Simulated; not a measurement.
# GeH3 (doublet): one geometry, many settings at distance Ge1–H3 = 4.097 Å

What do other methods and options give for GeH3 (doublet) at this geometry, and how long do they take?

Program: an electronic-structure code, Gaussian basis. Level of theory: the settings change from run to run. These are calculated values, not measurements.

20 further runs of the same task are left out: 13 that didn't finish, 7 set aside as unsound or not needed. Runs told in other sessions of the task aren't counted.

### Step 1. The system

The geometry derives from a PBE0/def2-TZVP stationary point (not a proven minimum). One bond is set to the value named and the two fragments are kept rigid. No spin-orbit coupling is included. The filled d shell of Ge may be among the frozen orbitals whatever the setting's name suggests.

4 atoms, charge 0, spin multiplicity 2.

Atoms are counted from 1 here; the program's logs count them from 0.

Bond lengths: Ge1–H2 1.539 Å, Ge1–H4 1.539 Å. Angles: H2–Ge1–H4 111.2°.

Geometry (Å):

```xyz
4
GeH3
Ge    0.0166   -0.0279   -0.0291
H     1.4816   -0.0110    0.4422
H    -1.9755    3.3292    1.2145
H    -0.7026   -1.3057    0.4385
```

### Step 2. BCCD(T) on UHF/STO-3G

File in.yaml:

```yaml
crystal:
  periodic: [false, false, false]
  atoms:
    - {symbol: Ge, position_ang: [0.016602, -0.027925, -0.029073]}
    - {symbol: H, position_ang: [1.481575, -0.011033, 0.442230]}
    - {symbol: H, position_ang: [-1.975496, 3.329235, 1.214481]}
    - {symbol: H, position_ang: [-0.702581, -1.305701, 0.438494]}
basis:
  gaussian: {orbitals: STO-3G}
magnetization: {spin_polarized: true, initial_magnetization: 1}
correlation: {method: bccd_t, electrons: valence}
accuracy: high
```

Run with:

```sh
$ dft run in.yaml --threads 1 --pin off --events-out ev --progress --plain --max-ram 2393MiB
```

Log:

```text
Functional definition: HF
  name "HF"
  cite "Fock, Z. Phys. 61, 126 (1930) doi:10.1007/BF01340294"
  parent pbe
  exchange = exact_x
  correlation = 0
251 factors; integrals over basis functions are off by at most 1.3e-8 eV
mean field evaluation 1: about -55862.4553 eV, gradient 6.5e0 eV
mean field evaluation 2: about -55862.4633 eV, gradient 6.4e0 eV
mean field evaluation 4: about -55866.2984 eV, gradient 9.0e0 eV
mean field evaluation 8: about -55869.9521 eV, gradient 9.3e0 eV
mean field evaluation 16: about -55872.7986 eV, gradient 8.0e-5 eV
mean field evaluation 32: about -55872.6250 eV, gradient 6.4e-1 eV
mean field evaluation 64: about -55872.5676 eV, gradient 3.2e-5 eV
mean field evaluation 96: about -55871.9002 eV, gradient 1.6e0 eV
mean field evaluation 128: about -55871.4815 eV, gradient 1.5e-2 eV
mean field evaluation 160: about -55871.4801 eV, gradient 2.4e-1 eV
mean field evaluation 192: about -55870.5852 eV, gradient 5.6e0 eV
mean field evaluation 224: about -55871.4811 eV, gradient 4.4e-2 eV
mean field evaluation 256: about -55866.8615 eV, gradient 4.8e-4 eV
mean field evaluation 288: about -55866.8450 eV, gradient 6.8e-1 eV
mean field evaluation 320: about -55866.5143 eV, gradient 7.5e-2 eV
mean field evaluation 352: about -55866.4926 eV, gradient 1.6e0 eV
mean field evaluation 384: about -55866.2184 eV, gradient 3.6e0 eV
mean field evaluation 416: about -55866.3624 eV, gradient 8.7e-2 eV
mean field evaluation 448: about -55864.3334 eV, gradient 4.8e-3 eV
mean field evaluation 480: about -55864.7265 eV, gradient 5.5e-2 eV
mean field evaluation 512: about -55872.5683 eV, gradient 3.6e-2 eV
mean field evaluation 544: about -55872.7899 eV, gradient 3.9e-2 eV
mean field -55872.80147180 eV, -2053.2875821435 hartree, gradient 2.2e-8 eV, S^2 1.226799; 9 other end points of the search recorded, 0 dependent functions left out
determinant -55872.80147180 eV, -2053.2875821435 hartree, with singles and doubles -55873.93129903 eV, -2053.3291025286 hartree
determinant -55872.79864231 eV, -2053.2874781618 hartree, with singles and doubles -55873.92964121 eV, -2053.3290416048 hartree
determinant -55872.56760738 eV, -2053.2789877846 hartree, with singles and doubles -55873.58046014 eV, -2053.3162094372 hartree
determinant -55871.48056111 eV, -2053.2390395710 hartree, with singles and doubles -55873.28609913 eV, -2053.3053918694 hartree
determinant -55871.48032828 eV, -2053.2390310149 hartree, with singles and doubles -55873.28593886 eV, -2053.3053859796 hartree
determinant -55872.80147180 eV, -2053.2875821435 hartree, with singles and doubles -55873.99656260 eV, -2053.3315009204 hartree
determinant -55872.79864231 eV, -2053.2874781618 hartree, with singles and doubles -55873.99649635 eV, -2053.3314984857 hartree
determinant -55872.56760738 eV, -2053.2789877846 hartree, with singles and doubles -55873.58032670 eV, -2053.3162045332 hartree
9 core orbitals not correlated: weight in the atoms' cores, before any rotation towards them, 1.000 or more for the frozen orbitals, at most 0.000 for the correlated occupied ones
reference -55872.80147180 eV, -2053.2875821435 hartree; 9, 8 occupied and 3, 4 virtual orbitals, 251 factors
second order -0.70107442 eV of doubles, -0.00000000 eV of singles
cycle   1  -1.29571539 eV  change   -1.0e-1 eV  update   3.8e-2
cycle   2  -1.22109613 eV  change    7.5e-2 eV  update   1.9e-2
cycle   3  -1.19649505 eV  change    2.5e-2 eV  update   7.9e-3
cycle   4  -1.19503647 eV  change    1.5e-3 eV  update   3.5e-3
cycle   5  -1.19500768 eV  change    2.9e-5 eV  update   2.0e-3
cycle   6  -1.19501396 eV  change   -6.3e-6 eV  update   1.7e-3
cycle   7  -1.19532325 eV  change   -3.1e-4 eV  update   1.6e-3
cycle   8  -1.19693099 eV  change   -1.6e-3 eV  update   1.4e-3
cycle   9  -1.19717672 eV  change   -2.5e-4 eV  update   8.6e-4
cycle  10  -1.19669797 eV  change    4.8e-4 eV  update   3.3e-4
cycle  11  -1.19660898 eV  change    8.9e-5 eV  update   1.4e-4
cycle  12  -1.19658584 eV  change    2.3e-5 eV  update   6.4e-5
cycle  13  -1.19665219 eV  change   -6.6e-5 eV  update   2.4e-5
cycle  14  -1.19665580 eV  change   -3.6e-6 eV  update   9.0e-6
cycle  15  -1.19664878 eV  change    7.0e-6 eV  update   6.7e-6
cycle  16  -1.19664567 eV  change    3.1e-6 eV  update   5.3e-6
cycle  17  -1.19664606 eV  change   -3.9e-7 eV  update   4.8e-6
cycle  18  -1.19664770 eV  change   -1.6e-6 eV  update   4.4e-6
cycle  19  -1.19664793 eV  change   -2.3e-7 eV  update   3.9e-6
cycle  20  -1.19664603 eV  change    1.9e-6 eV  update   2.5e-6
cycle  21  -1.19664565 eV  change    3.7e-7 eV  update   1.2e-6
cycle  22  -1.19664564 eV  change    1.3e-8 eV  update   6.7e-7
cycle  23  -1.19664638 eV  change   -7.4e-7 eV  update   3.7e-7
cycle  24  -1.19664627 eV  change    1.0e-7 eV  update   1.7e-7
cycle  25  -1.19664618 eV  change    9.1e-8 eV  update   9.5e-8
cycle  26  -1.19664610 eV  change    7.8e-8 eV  update   1.2e-7
cycle  27  -1.19664612 eV  change   -1.8e-8 eV  update   1.1e-7
cycle  28  -1.19664619 eV  change   -6.3e-8 eV  update   8.7e-8
cycle  29  -1.19664623 eV  change   -4.9e-8 eV  update   6.7e-8
cycle  30  -1.19664624 eV  change   -4.7e-9 eV  update   6.1e-8
cycle  31  -1.19664622 eV  change    1.6e-8 eV  update   6.0e-8
cycle  32  -1.19664622 eV  change    3.4e-9 eV  update   6.1e-8
cycle  33  -1.19664623 eV  change   -6.0e-9 eV  update   6.1e-8
cycle  34  -1.19664622 eV  change   6.2e-10 eV  update   5.6e-8
cycle  35  -1.19664624 eV  change   -2.0e-8 eV  update   4.7e-8
cycle  36  -1.19664624 eV  change   5.0e-10 eV  update   2.8e-8
cycle  37  -1.19664625 eV  change   -7.4e-9 eV  update   1.7e-8
cycle  38  -1.19664626 eV  change   -7.4e-9 eV  update   1.3e-8
cycle  39  -1.19664627 eV  change   -7.0e-9 eV  update   7.0e-9
cycle  40  -1.19664627 eV  change   -2.3e-9 eV  update   3.7e-9
cycle  41  -1.19664627 eV  change  -8.9e-10 eV  update   2.0e-9
perturbative correction -0.00517490 eV, -0.0001901741 hartree
Total energy: -55874.00329297 eV, -2053.3317482568 hartree
```

Run time: 1.5 s. Hardware: 1 thread of Arm Neoverse V2, shared host.

From the report: ⟨S²⟩ of the determinant 1.227 (pure doublet: 0.75); correlation -1.2018 eV; largest double amplitude 0.14.

### Step 3. MP2 on UHF/6-31G

in.yaml: that of step 2 with these lines changed.

```diff
@@ -8,5 +8,4 @@
 basis:
-  gaussian: {orbitals: STO-3G}
+  gaussian: {orbitals: 6-31G}
 magnetization: {spin_polarized: true, initial_magnetization: 1}
-correlation: {method: bccd_t, electrons: valence}
-accuracy: high
+correlation: {method: mp2, electrons: outside_noble_gas}
```

The command is unchanged.

Log:

```text
Functional definition: HF
  name "HF"
  cite "Fock, Z. Phys. 61, 126 (1930) doi:10.1007/BF01340294"
  parent pbe
  exchange = exact_x
  correlation = 0
348 factors; integrals over basis functions are off by at most 5.3e-4 eV
mean field evaluation 1: about -56505.5473 eV, gradient 8.1e0 eV
mean field evaluation 2: about -56505.5709 eV, gradient 8.1e0 eV
mean field evaluation 4: about -56507.4915 eV, gradient 2.1e0 eV
mean field evaluation 8: about -56507.5635 eV, gradient 2.5e-1 eV
mean field evaluation 16: about -56507.6638 eV, gradient 9.9e-2 eV
mean field evaluation 32: about -56507.4480 eV, gradient 6.1e-6 eV
mean field evaluation 64: about -56507.6539 eV, gradient 4.9e-1 eV
mean field -56507.66543157 eV, -2076.6184023388 hartree, gradient 1.7e-6 eV, S^2 1.187862; 7 other end points of the search recorded, 0 dependent functions left out
14 core orbitals not correlated: weight in the atoms' cores, before any rotation towards them, 0.998 or more for the frozen orbitals, at most 0.001 for the correlated occupied ones
reference -56507.66543157 eV, -2076.6184023388 hartree; 4, 3 occupied and 17, 18 virtual orbitals, 348 factors
second order -1.08238340 eV of doubles, -0.00000000 eV of singles
Total energy: -56508.74781497 eV, -2076.6581791950 hartree
```

It took 0.66 s on 1 thread of Arm Neoverse V2, shared host.

From the report: ⟨S²⟩ of the determinant 1.188 (pure doublet: 0.75).

### Step 4. CISDT/cc-pVDZ

in.yaml: that of step 3 with these lines changed.

```diff
@@ -8,4 +8,5 @@
 basis:
-  gaussian: {orbitals: 6-31G}
-magnetization: {spin_polarized: true, initial_magnetization: 1}
-correlation: {method: mp2, electrons: outside_noble_gas}
+  gaussian: {orbitals: cc-pVDZ}
+magnetization: {spin_polarized: false, initial_magnetization: 1}
+correlation: {active_space: {ras: {orbitals: [3, 1, 24], electrons: 7, max_holes: 3, max_particles: 3}, fixed_orbitals: true}}
+output: {forces: true}
```

Same command.

Log:

```text
Functional definition: HF
  name "HF"
  cite "Fock, Z. Phys. 61, 126 (1930) doi:10.1007/BF01340294"
  parent pbe
  exchange = exact_x
  correlation = 0
458 factors; integrals over basis functions are off by at most 1.1e-3 eV
mean field evaluation 1: about -56512.8556 eV, gradient 1.1e1 eV
mean field evaluation 2: about -56512.8562 eV, gradient 1.1e1 eV
mean field evaluation 4: about -56516.0396 eV, gradient 3.8e0 eV
mean field evaluation 8: about -56516.2412 eV, gradient 2.4e-1 eV
mean field evaluation 16: about -56516.2413 eV, gradient 2.2e-1 eV
mean field -56516.24169449 eV, -2076.9335741882 hartree, gradient 2.0e-6 eV, S^2 0.750000; 1 other end points of the search recorded, 0 dependent functions left out
reference -56516.24169449 eV, -2076.9335741882 hartree; 18, 17 occupied and 24, 25 virtual orbitals, 458 factors
state -56519.14973231 eV, -2077.0404426067 hartree
the calculation of the forces begins
Total energy: -56519.14973231 eV, -2077.0404426067 hartree
Atom 0 at     0.016602    -0.027925    -0.029073 Å, force    -1.023182     1.729894    -1.297740 eV/Å
Atom 1 at     1.481575    -0.011033     0.442230 Å, force     0.682577    -0.764649     0.648248 eV/Å
Atom 2 at    -1.975496     3.329235     1.214481 Å, force    -0.000928     0.001560     0.001827 eV/Å
Atom 3 at    -0.702581    -1.305701     0.438494 Å, force     0.341533    -0.966805     0.647665 eV/Å
Dipole moment:     0.057132    -0.096582     0.068745 e Å
```

Wall time 4.2 s (1 thread of Arm Neoverse V2, shared host).

From the report: 157,693 determinants.

### Step 5. CISD/def2-TZVP

in.yaml: that of step 4 with these lines changed.

```diff
@@ -8,5 +8,4 @@
 basis:
-  gaussian: {orbitals: cc-pVDZ}
+  gaussian: {orbitals: def2-TZVP}
 magnetization: {spin_polarized: false, initial_magnetization: 1}
-correlation: {active_space: {ras: {orbitals: [3, 1, 24], electrons: 7, max_holes: 3, max_particles: 3}, fixed_orbitals: true}}
-output: {forces: true}
+correlation: {active_space: {ras: {orbitals: [8, 1, 48], electrons: 17, max_holes: 2, max_particles: 2}, fixed_orbitals: true}}
```

The command is unchanged.

Log:

```text
Functional definition: HF
  name "HF"
  cite "Fock, Z. Phys. 61, 126 (1930) doi:10.1007/BF01340294"
  parent pbe
  exchange = exact_x
  correlation = 0
472 factors; integrals over basis functions are off by at most 7.7e-4 eV
mean field evaluation 1: about -56513.2495 eV, gradient 1.3e1 eV
mean field evaluation 2: about -56513.2498 eV, gradient 1.3e1 eV
mean field evaluation 4: about -56516.7058 eV, gradient 5.0e0 eV
mean field evaluation 8: about -56517.1424 eV, gradient 3.0e-1 eV
mean field evaluation 16: about -56517.1224 eV, gradient 1.7e0 eV
mean field -56517.14134033 eV, -2076.9666355629 hartree, gradient 2.5e-6 eV, S^2 0.750000; 1 other end points of the search recorded, 0 dependent functions left out
reference -56517.14134033 eV, -2076.9666355629 hartree; 18, 17 occupied and 48, 49 virtual orbitals, 472 factors
state -56523.46397401 eV, -2077.1989880648 hartree
Total energy: -56523.46397401 eV, -2077.1989880648 hartree
```

Run time: 13 s. Hardware: 1 thread of Arm Neoverse V2, shared host.

From the report: 190,596 determinants.

### Step 6. The runs in one table

Where basis and cores are those of an earlier FCI/6-31G run (-56509.3119 eV), and the records show the same count of frozen orbitals and kind of state, the miss against it is given; a blank cell means that this couldn't be shown.

| level | correlated | functions | energy (eV) | from FCI (meV) | time |
| --- | --- | --- | --- | --- | --- |
| BCCD(T) on UHF/STO-3G | valence | 21 | -55874.0033 |  | 1.5 s |
| MP2 on UHF/6-31G | outside noble gas | 35 | -56508.7478 | 564.1 | 0.66 s |
| CISDT/cc-pVDZ | outside noble gas | 42 | -56519.1497 |  | 4.2 s |
| CISD/def2-TZVP | valence | 66 | -56523.4640 |  | 13 s |

### Step 7. Results

| quantity | value |
| --- | --- |
| runs | 4 |
| quickest | MP2 on UHF/6-31G, 0.66 s |
| slowest | CISD/def2-TZVP, 13 s |

What this shows: Total energies in different bases, with other cores or another treatment of relativity can't be set against each other. «valence» and «outside noble gas» are the program's key words; the logs give how many orbitals each freezes, and for Ga to Kr the 3d shell needn't follow the word's plain sense. CISD/def2-TZVP took 19 times as long as MP2 on UHF/6-31G; the jobs differ in more than the method.
